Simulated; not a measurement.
# TaN: Si on a Ta site

Aim: put Si on a Ta site into a supercell of TaN, relax it, and see where its spin, its levels and any extra charge sit.

Method: DFT PBE, scalar-relativistic, plane waves, PAW.

## (1) The starting structure

The structure is hexagonal, space group P6_3/mmc (No. 194). The conventional cell has a = 3.048 Å, b = 3.048 Å, c = 4.918 Å, α = 90.00°, β = 90.00°, γ = 120.00°. Ta (site symmetry -3m) is surrounded by 6 N at 2.15 Å and 2 Ta at 2.46 Å. N (site symmetry -6m2) is surrounded by 6 Ta at 2.15 Å.

Structure file:

```xyz
48
Lattice="-4.5720 2.6396 4.9180 4.5720 -2.6396 4.9180 4.5720 7.9189 -4.9180" Properties=species:S:1:pos:R:3 pbc="T T T"
Ta    0.0000    0.0000    0.0000
Ta    0.0000    0.0000    4.9180
Ta    3.0480    0.0000    4.9180
Ta   -1.5240    2.6396    4.9180
Ta    1.5240    2.6396    4.9180
Ta    1.5240    2.6396    0.0000
Ta    4.5720    2.6396    0.0000
Ta    0.0000    5.2793    0.0000
Ta    3.0480    5.2793    0.0000
Ta    3.0480    5.2793    4.9180
Ta    1.5240    7.9189    0.0000
Ta    6.0960    5.2793    0.0000
Ta    0.0000    0.0000    2.4590
Ta    0.0000    0.0000    7.3770
Ta   -1.5240    2.6396    2.4590
Ta    3.0480    0.0000    2.4590
Ta    1.5240    2.6396    7.3770
Ta    1.5240    2.6396    2.4590
Ta    4.5720    2.6396    2.4590
Ta    0.0000    5.2793    2.4590
Ta    3.0480    5.2793    2.4590
Ta    3.0480    5.2793   -2.4590
Ta    1.5240    7.9189    2.4590
Ta    6.0960    5.2793    2.4590
N     0.0000    1.7598    1.2295
N     0.0000    1.7598    6.1475
N     3.0480    1.7598    6.1475
N     3.0480    1.7598    1.2295
N     1.5240    4.3994    6.1475
N     1.5240    4.3994    1.2295
N     4.5720    4.3994    1.2295
N     0.0000    7.0391    1.2295
N     3.0480    7.0390    1.2295
N     7.6200    4.3994    1.2295
N    -3.0480    1.7598    6.1475
N     1.5240   -0.8799    6.1475
N     1.5240    0.8799    3.6885
N    -3.0480    3.5195    3.6885
N     0.0000    3.5195    3.6885
N     4.5720    0.8799    3.6885
N     3.0480    3.5195   -1.2295
N     3.0480    3.5195    3.6885
N     1.5240    6.1592   -1.2295
N     1.5240    6.1592    3.6885
N     4.5720    6.1592    3.6885
N     4.5720    6.1592   -1.2295
N     3.0480   -1.7598    3.6885
N    -1.5240    0.8799    3.6885
```

The runs take a perfect supercell of 48 atoms; the defect goes to fractional position (0.000, 0.000, 0.000).

## (2) The perfect supercell

File input.yaml:

```yaml
crystal:
  lattice:
    - [-4.572, 2.639645, 4.918]
    - [4.572, -2.639645, 4.918]
    - [4.572, 7.918936, -4.918]
  atoms:
    - { symbol: Ta, position: [0.0, 0.0, 0.0] }
    - { symbol: Ta, position: [0.5, 0.5, 0.0] }
    - { symbol: Ta, position: [0.333333, 0.833333, 0.166667] }
    - { symbol: Ta, position: [0.833333, 0.333333, 0.166667] }
    - { symbol: Ta, position: [0.666667, 0.666667, 0.333333] }
    - { symbol: Ta, position: [0.166667, 0.166667, 0.333333] }
    - { symbol: Ta, position: [0.0, 0.5, 0.5] }
    - { symbol: Ta, position: [0.5, 0.0, 0.5] }
    - { symbol: Ta, position: [0.333333, 0.333333, 0.666667] }
    - { symbol: Ta, position: [0.833333, 0.833333, 0.666667] }
    - { symbol: Ta, position: [0.666667, 0.166667, 0.833333] }
    - { symbol: Ta, position: [0.166667, 0.666667, 0.833333] }
    - { symbol: Ta, position: [0.25, 0.25, 0.0] }
    - { symbol: Ta, position: [0.75, 0.75, 0.0] }
    - { symbol: Ta, position: [0.583333, 0.083333, 0.166667] }
    - { symbol: Ta, position: [0.083333, 0.583333, 0.166667] }
    - { symbol: Ta, position: [0.916667, 0.916667, 0.333333] }
    - { symbol: Ta, position: [0.416667, 0.416667, 0.333333] }
    - { symbol: Ta, position: [0.25, 0.75, 0.5] }
    - { symbol: Ta, position: [0.75, 0.25, 0.5] }
    - { symbol: Ta, position: [0.583333, 0.583333, 0.666667] }
    - { symbol: Ta, position: [0.083333, 0.083333, 0.666667] }
    - { symbol: Ta, position: [0.916667, 0.416667, 0.833333] }
    - { symbol: Ta, position: [0.416667, 0.916667, 0.833333] }
    - { symbol: "N", position: [0.291666, 0.125, 0.166667] }
    - { symbol: "N", position: [0.791666, 0.625, 0.166667] }
    - { symbol: "N", position: [0.625, 0.958334, 0.333333] }
    - { symbol: "N", position: [0.125, 0.458334, 0.333333] }
    - { symbol: "N", position: [0.958333, 0.791667, 0.5] }
    - { symbol: "N", position: [0.458333, 0.291667, 0.5] }
    - { symbol: "N", position: [0.291666, 0.625, 0.666667] }
    - { symbol: "N", position: [0.791666, 0.125, 0.666667] }
    - { symbol: "N", position: [0.625, 0.458334, 0.833333] }
    - { symbol: "N", position: [0.125, 0.958334, 0.833333] }
    - { symbol: "N", position: [0.958333, 0.291667, 0.0] }
    - { symbol: "N", position: [0.458333, 0.791667, 0.0] }
    - { symbol: "N", position: [0.375, 0.541666, 0.166667] }
    - { symbol: "N", position: [0.875, 0.041666, 0.166667] }
    - { symbol: "N", position: [0.708334, 0.375, 0.333333] }
    - { symbol: "N", position: [0.208334, 0.875, 0.333333] }
    - { symbol: "N", position: [0.041667, 0.208333, 0.5] }
    - { symbol: "N", position: [0.541667, 0.708333, 0.5] }
    - { symbol: "N", position: [0.375, 0.041666, 0.666667] }
    - { symbol: "N", position: [0.875, 0.541666, 0.666667] }
    - { symbol: "N", position: [0.708334, 0.875, 0.833333] }
    - { symbol: "N", position: [0.208334, 0.375, 0.833333] }
    - { symbol: "N", position: [0.041667, 0.708333, 0.0] }
    - { symbol: "N", position: [0.541667, 0.208333, 0.0] }
basis:
  ecutwfc: 420
  fft_grid_basis: typed
kpoints:
  mp_grid: { grid: [2, 2, 2] }
hamiltonian:
  xc: pbe
  pseudopotentials: { kind: paw }
scf:
  occupations: { method: gaussian, width: 0.05 }
output:
  forces: true
  stress: false
  eigenvalues: true
  bader: false
  write_density: true
  volumetric_format: npy
```

The run is started by

```bash
dft run input.yaml --threads 8 --pin off --max-ram 16384MiB --backend cpu --events-out ev --progress --plain --runs-dir out
```

Standard output, cut to the lines that bear on the results:

```text
Warning: the atoms were moved onto the symmetric positions of the space group found under crystal.symmetry.tolerance 1.0e-5 (fractional; no operation is sought that the atoms, as they stand in a round, miss by more than twice it, and no atom is moved by as much as it), and the run uses [...]
Warning: RAYON_NUM_THREADS=8 ignored (pool sized by the plan → 8); use --threads N
[...]
Pseudopotentials: kind: paw
Pseudopotential: Ta, paw, valence charge 13, recommended cutoff 420 eV (normal), Ta.paw
Pseudopotential: N, paw, valence charge 5, recommended cutoff 420 eV (normal), N.paw
Functional definition: PBE
[...]
Crystal: 48 atoms, lattice volume = 474.821 Å³
Basis set: ecut = 420 eV, 9315 PW (Γ), exchange–correlation on 100×100×144 points (8 copies of the dense FFT grid, shifted against one another)
[...]
SCF iter   7: F=-247601.052308 eV  HF=-247601.052308 eV  |F-HF|=6.40e-10  |Δ(HF+E_count)|=   4.40e-8  Δρ=1.73e-6  dr2=9.08e-9  ethr=2.31e-11  ⟨swp⟩=33.6  Hψ=5984  notcnv=0
[...]
SCF converged after 7 iterations
Free energy (F): -247601.052308 eV
[...]
E sigma→0 (E₀):  -247601.017772 eV
Entropy (-TS):   -0.069073 eV (-1.439 meV/atom)
Fermi energy:    22.930701 eV
[...]
--- Forces (eV/Å), atoms counted from 1 ---
  atom   1  Ta    -0.00000000    -0.00000000     0.00000000
  atom   2  Ta    -0.00000000    -0.00000000     0.00000000
  atom   3  Ta     0.00000000     0.00000000    -0.00000000
  atom   4  Ta     0.00000000    -0.00000000     0.00000000
  atom   5  Ta    -0.00000000    -0.00000000     0.00000000
  atom   6  Ta     0.00000000     0.00000000    -0.00000000
  atom   7  Ta     0.00000000     0.00000000     0.00000000
  atom   8  Ta    -0.00000000    -0.00000000     0.00000000
[...]
--- Band table (eV; the first three rows and the last of 5) ---
[...]
```

Run time: 5.5 s. Hardware: 8 threads of Arm Neoverse V2, shared host; peak memory 2.9 GiB.

## (3) Relaxing the defect cell


File input.yaml:

```yaml
crystal:
  lattice:
    - [-4.572, 2.639645, 4.918]
    - [4.572, -2.639645, 4.918]
    - [4.572, 7.918936, -4.918]
  atoms:
    - { symbol: Si, position: [0.0005912376, 0.0009967879, 0.0004318849], spin: 0.5 }
    - { symbol: Ta, position: [0.5, 0.5, 0.0] }
    - { symbol: Ta, position: [0.3265434318, 0.8377869902, 0.1696118254] }
    - { symbol: Ta, position: [0.8334311998, 0.3299285031, 0.1705197054] }
    - { symbol: Ta, position: [0.666667, 0.666667, 0.333333] }
    - { symbol: Ta, position: [0.1658123639, 0.1681572258, 0.3361579841] }
    - { symbol: Ta, position: [0.0, 0.5, 0.5] }
    - { symbol: Ta, position: [0.5, 0.0, 0.5] }
    - { symbol: Ta, position: [0.333333, 0.333333, 0.666667] }
    - { symbol: Ta, position: [0.8319944347, 0.8362605758, 0.6658838524] }
    - { symbol: Ta, position: [0.662612613, 0.1708805337, 0.8339644573] }
    - { symbol: Ta, position: [0.161818511, 0.6676751299, 0.8325658685] }
    - { symbol: Ta, position: [0.2526244475, 0.2544709089, 0.0016105572] }
    - { symbol: Ta, position: [0.7556097041, 0.7443219169, 0.0065246359] }
    - { symbol: Ta, position: [0.583333, 0.083333, 0.166667] }
    - { symbol: Ta, position: [0.083333, 0.583333, 0.166667] }
    - { symbol: Ta, position: [0.916667, 0.916667, 0.333333] }
    - { symbol: Ta, position: [0.416667, 0.416667, 0.333333] }
    - { symbol: Ta, position: [0.25, 0.75, 0.5] }
    - { symbol: Ta, position: [0.75, 0.25, 0.5] }
    - { symbol: Ta, position: [0.583333, 0.583333, 0.666667] }
    - { symbol: Ta, position: [0.083333, 0.083333, 0.666667] }
    - { symbol: Ta, position: [0.916667, 0.416667, 0.833333] }
    - { symbol: Ta, position: [0.416667, 0.916667, 0.833333] }
    - { symbol: "N", position: [0.2926221183, 0.1194295352, 0.1699713304], spin: 0.5 }
    - { symbol: "N", position: [0.791666, 0.625, 0.166667] }
    - { symbol: "N", position: [0.625, 0.958334, 0.333333] }
    - { symbol: "N", position: [0.125, 0.458334, 0.333333] }
    - { symbol: "N", position: [0.958333, 0.791667, 0.5] }
    - { symbol: "N", position: [0.458333, 0.291667, 0.5] }
    - { symbol: "N", position: [0.291666, 0.625, 0.666667] }
    - { symbol: "N", position: [0.791666, 0.125, 0.666667] }
    - { symbol: "N", position: [0.625, 0.458334, 0.833333] }
    - { symbol: "N", position: [0.1302476405, 0.9531611039, 0.8335227018], spin: 0.5 }
    - { symbol: "N", position: [0.9593395961, 0.2901825189, 0.001158142], spin: 0.5 }
    - { symbol: "N", position: [0.458333, 0.791667, 0.0] }
    - { symbol: "N", position: [0.375, 0.541666, 0.166667] }
    - { symbol: "N", position: [0.8708951462, 0.0377221865, 0.1668451675], spin: 0.5 }
    - { symbol: "N", position: [0.708334, 0.375, 0.333333] }
    - { symbol: "N", position: [0.208334, 0.875, 0.333333] }
    - { symbol: "N", position: [0.041667, 0.208333, 0.5] }
    - { symbol: "N", position: [0.541667, 0.708333, 0.5] }
    - { symbol: "N", position: [0.375, 0.041666, 0.666667] }
    - { symbol: "N", position: [0.875, 0.541666, 0.666667] }
    - { symbol: "N", position: [0.7085746865, 0.8719492702, 0.8310479895], spin: 0.5 }
    - { symbol: "N", position: [0.208334, 0.375, 0.833333] }
    - { symbol: "N", position: [0.045912604, 0.7087814407, -0.0018331829], spin: 0.5 }
    - { symbol: "N", position: [0.541667, 0.208333, 0.0] }
magnetization:
  spin_polarized: true
basis:
  ecutwfc: 420
  fft_grid_basis: typed
kpoints:
  mp_grid: { grid: [2, 2, 2] }
hamiltonian:
  xc: pbe
  pseudopotentials: { kind: paw }
scf:
  occupations: { method: gaussian, width: 0.05 }
output:
  forces: true
  stress: false
  eigenvalues: false
  bader: false
  write_density: false
  volumetric_format: npy
  populations: true
relax:
  adjacent_minimum: "off"
  max_steps: 30
  f_tol: 0.05
```

The run is started by

```bash
dft run input.yaml --threads 8 --pin off --max-ram 16384MiB --backend cpu --events-out ev --progress --plain --runs-dir out
```

Standard output:

```text
settings of this run that can trade accuracy for cost: output.eigenvalues: false. Do not mix this run's numbers with those of runs without the same settings; the input reference describes each key
Warning: RAYON_NUM_THREADS=8 ignored (pool sized by the plan → 8); use --threads N
Engine: dft, aarch64-unknown-linux-gnu
Pseudopotentials: kind: paw
Pseudopotential: Si, paw, valence charge 4, recommended cutoff 420 eV (normal), Si.paw
Pseudopotential: Ta, paw, valence charge 13, recommended cutoff 420 eV (normal), Ta.paw
Pseudopotential: N, paw, valence charge 5, recommended cutoff 420 eV (normal), N.paw
Functional definition: PBE
  parameter kappa = 0.804
  parameter beta = 0.06672455060314922
  exchange = pbe_x(kappa = kappa, mu = beta*pi^2/3)
  correlation = pbe_c(beta = beta)
Crystal: 48 atoms, lattice volume = 474.821 Å³
Basis set: ecut = 420 eV, 9315 PW (Γ), exchange–correlation on 100×100×144 points (8 copies of the dense FFT grid, shifted against one another)
Bands: 262, of which v1, the nominal top of the filled ones, is band 212 counted from 1 (211 counted from 0)
Symmetry: 1 space group operations
Space group: P1 (ITA 1), of the structure as read, at distance tolerance 7.8e-5 Å
Magnetic group: BNS 1.1 (UNI 1), of the structure as read, at distance tolerance 7.8e-5 Å
k-points: 8
Non-local potential: Si, projectors of the file, l = 0: 2, l = 1: 2, l = 2: 2
Non-local potential: Ta, projectors of the file, l = 0: 3, l = 1: 2, l = 2: 2, l = 3: 1
Non-local potential: N, projectors of the file, l = 0: 2, l = 1: 2, l = 2: 1
PAW form: soft (Blöchl's): semilocal exchange-correlation on the pseudo side does not see the compensation charge
PAW one-centre angular grid: Si, 110 points (default); XC on 64 Gauss nodes
PAW one-centre angular grid: Ta, 590 points (default); XC on 64 Gauss nodes
PAW one-centre angular grid: N, 110 points (default); XC on 64 Gauss nodes
Initial density: superposition of atomic densities (chi_scale 0.1, normalization cell, long waves kept (reshape's long-wave potential 0.18 eV rms))
Starting moments: Σ|m| = 3.5 μB on 7 of 48 sites
Initial wavefunctions: pseudopotential atomic-orbital guess
Functional: x = pbe(κ = 0.804, μ = 0.2195149727645171), c = pbe(β = 0.06672455060314922)
SCF iter   1: F=—  HF=-238291.924575 eV  |F-HF|=—  |Δ(HF+E_count)|=         —  Δρ=4.21e-2 (↑4.21e-2 ↓3.54e-2)  dr2=7.98e1  dr2_m=5.11e-1  M=0.464 μB ∫|m|=0.865 μB  β_m=0.30  ethr=3.10e-3  ⟨swp⟩=6.0  Hψ=15587  notcnv=0  defer=231
Mixer restart at iter 1: flushing history
preconditioner: auto → Kerker (q_TF=auto, 2.676 Å⁻¹)  [metal: Δε(μ)=0.009 eV  Ē_g=10.265 eV  σ=0.050 eV  W_gap=0.10  n_scr=154 (ndim 8)  ℏωp=26.3 eV  f_vac=0.000  D(μ)=21.12/eV (n_scr^D=192)]
spin=Collinear: Kerker preconditioning applied to the charge; magnetization (m = ρ↑ − ρ↓) channel mixes plain (no charge-response kernel on spin).
SCF iter   2: F=—  HF=-238292.027431 eV  |F-HF|=—  |Δ(HF+E_count)|=   1.03e-1  Δρ=2.77e-2 (↑2.77e-2 ↓2.49e-2)  dr2=3.28e1  dr2_m=3.05e-1  M=0.408 μB ∫|m|=0.670 μB  β_m=0.56  ethr=3.10e-3  ⟨swp⟩=2.0  Hψ=5106  notcnv=0  defer=637
SCF iter   3: F=—  HF=-238301.519326 eV  |F-HF|=—  |Δ(HF+E_count)|=    9.49e0  Δρ=1.03e-2 (↑8.08e-3 ↓1.03e-2)  dr2=1.91e0  dr2_m=2.72e-2  M=0.251 μB ∫|m|=0.308 μB  β_m=0.73  ethr=3.10e-3  ⟨swp⟩=2.5  Hψ=5890  notcnv=0  defer=647
SCF iter   4: F=—  HF=-238302.733063 eV  |F-HF|=—  |Δ(HF+E_count)|=    1.21e0  Δρ=3.59e-3 (↑3.59e-3 ↓3.41e-3)  dr2=2.15e-1  dr2_m=8.42e-4  M=0.101 μB ∫|m|=0.118 μB  β_m=0.74  ethr=4.52e-4  ⟨swp⟩=3.1  Hψ=6957  notcnv=0  defer=654
SCF iter   5: F=—  HF=-238302.747667 eV  |F-HF|=—  |Δ(HF+E_count)|=         —  Δρ=1.49e-3 (↑1.49e-3 ↓1.36e-3)  dr2=3.54e-2  dr2_m=1.76e-4  M=0.066 μB ∫|m|=0.075 μB  β_m=0.74  ethr=5.08e-5  ⟨swp⟩=2.0  Hψ=5649  notcnv=0  defer=654
SCF iter   6: F=—  HF=-238302.766158 eV  |F-HF|=—  |Δ(HF+E_count)|=   1.85e-2  Δρ=6.07e-4 (↑6.07e-4 ↓5.58e-4)  dr2=8.28e-3  dr2_m=3.40e-5  M=0.046 μB ∫|m|=0.050 μB  β_m=0.87  ethr=8.38e-6  ⟨swp⟩=2.3  Hψ=5792  notcnv=0  defer=654
[... 112 lines left out ...]
    - { symbol: Ta, position: [0.26414067627379356, 0.7273134542637788, 0.49941804297403436] }
    - { symbol: Ta, position: [0.7651631819241959, 0.22825898553915447, 0.5014011308326304] }
    - { symbol: Ta, position: [0.5756346922843856, 0.6112804382293395, 0.6749723630817757] }
    - { symbol: Ta, position: [0.07105389008581112, 0.1063219317213274, 0.6747529623373324] }
    - { symbol: Ta, position: [0.933171958911319, 0.4001355751172183, 0.8396372864503338] }
    - { symbol: Ta, position: [0.4345813083776807, 0.8956805600224071, 0.8394492894893846] }
    - { symbol: N, position: [0.27690401184747077, 0.12139919781350243, 0.15479112956111704] }
    - { symbol: N, position: [0.8094860312124756, 0.6421338295152844, 0.1651103616975111] }
    - { symbol: N, position: [0.6136185712930575, 0.9442924051256454, 0.33728398126289727] }
    - { symbol: N, position: [0.1069621598418308, 0.44382795472030234, 0.33163119683985987] }
    - { symbol: N, position: [0.9749165858264234, 0.8133201663992479, 0.49657823590472444] }
    - { symbol: N, position: [0.4787675454199213, 0.31714032820537097, 0.5042188772462006] }
    - { symbol: N, position: [0.2766521105531968, 0.6073366616801006, 0.6634573001062984] }
    - { symbol: N, position: [0.7756958340676358, 0.11245364683970453, 0.6690937829677082] }
    - { symbol: N, position: [0.6447624728292369, 0.4773991960843302, 0.8356403940377917] }
    - { symbol: N, position: [0.12243513400637444, 0.9669764397190694, 0.8459469325983924] }
    - { symbol: N, position: [0.9370791571389916, 0.26416999642779493, 0.0003255829624579931] }
    - { symbol: N, position: [0.43877197401027634, 0.76860240552744, 0.0003921342234267239] }
    - { symbol: N, position: [0.39507740576375305, 0.5521293601034999, 0.16464806228616263] }
    - { symbol: N, position: [0.905174804949301, 0.05862397042358913, 0.15900871821584] }
    - { symbol: N, position: [0.6868202975447442, 0.35273754827814324, 0.3309726395935375] }
    - { symbol: N, position: [0.19259130938588576, 0.8551464839320945, 0.33337676808466904] }
    - { symbol: N, position: [0.058310034927055984, 0.2220043995986118, 0.5045265376701304] }
    - { symbol: N, position: [0.5541728964701064, 0.7178936649539931, 0.4962061164162059] }
    - { symbol: N, position: [0.35619945714400647, 0.022133976413165085, 0.6697339353746302] }
    - { symbol: N, position: [0.8596074476961013, 0.5221363030427133, 0.6673704103274429] }
    - { symbol: N, position: [0.7465527441509956, 0.8999187714720918, 0.8417633319441769] }
    - { symbol: N, position: [0.23081380298709145, 0.3878681512667579, 0.836128116526391] }
    - { symbol: N, position: [0.0364256601271602, 0.736614008308031, 0.00041044814731180934] }
    - { symbol: N, position: [0.5228995756522571, 0.1896047466096177, 0.00035858451260949165] }
--- Löwdin populations: 48 sites ---
  site symbol       q [e]    m [muB]
     0     Si      2.8084     0.0000
     1     Ta     12.2463     0.0000
     2     Ta     12.1403     0.0000
     3     Ta     12.2589     0.0000
     4     Ta     12.2621     0.0000
     5     Ta     12.2817     0.0000
     6     Ta     12.3147     0.0000
     7     Ta     12.3145     0.0000
     8     Ta     12.2619    -0.0000
     9     Ta     12.2816     0.0000
    10     Ta     12.2589    -0.0000
    11     Ta     12.1401     0.0000
    12     Ta     12.2927    -0.0000
    13     Ta     12.2962     0.0000
    14     Ta     12.3187     0.0000
    15     Ta     12.3221     0.0000
    16     Ta     12.2548     0.0000
    17     Ta     12.2512    -0.0000
    18     Ta     12.2059    -0.0000
    19     Ta     12.2059    -0.0000
    20     Ta     12.2549     0.0000
    21     Ta     12.2514    -0.0000
    22     Ta     12.3220     0.0000
    23     Ta     12.3189     0.0000
    24      N      5.7135     0.0000
    25      N      5.6704    -0.0000
    26      N      5.6682    -0.0000
    27      N      5.6637     0.0000
    28      N      5.6764     0.0000
    29      N      5.6765     0.0000
    30      N      5.6683    -0.0000
    31      N      5.6637     0.0000
    32      N      5.6705    -0.0000
    33      N      5.7138     0.0000
    34      N      5.6770    -0.0000
    35      N      5.6815    -0.0000
    36      N      5.6692    -0.0000
    37      N      5.7091    -0.0000
    38      N      5.6844    -0.0000
    39      N      5.6682    -0.0000
    40      N      5.6678    -0.0000
    41      N      5.6678     0.0000
    42      N      5.6843     0.0000
    43      N      5.6682    -0.0000
    44      N      5.7094     0.0000
    45      N      5.6692    -0.0000
    46      N      5.7713     0.0000
    47      N      5.6711     0.0000
  spilling = 0.004143 (of n_electrons = 423.000000)
settings of this run that can trade accuracy for cost: output.eigenvalues: false. Do not mix this run's numbers with those of runs without the same settings; the input reference describes each key
```

Wall time 3.5 min (8 threads of Arm Neoverse V2, shared host); peak memory 4.9 GiB.

```tsv
step	energy from step 1 (eV)	largest force component (eV/Å)
1	0.000	3.436
2	-1.739	1.253
3	-2.876	3.879
4	-3.534	1.516
5	-4.293	3.420
6	-5.607	1.796
7	-6.380	1.245
8	-6.796	0.677
9	-6.880	0.333
10	-6.892	0.185
11	-6.897	0.027
12	-6.897	0.027
```

(Part 1 of 3 ends here.)
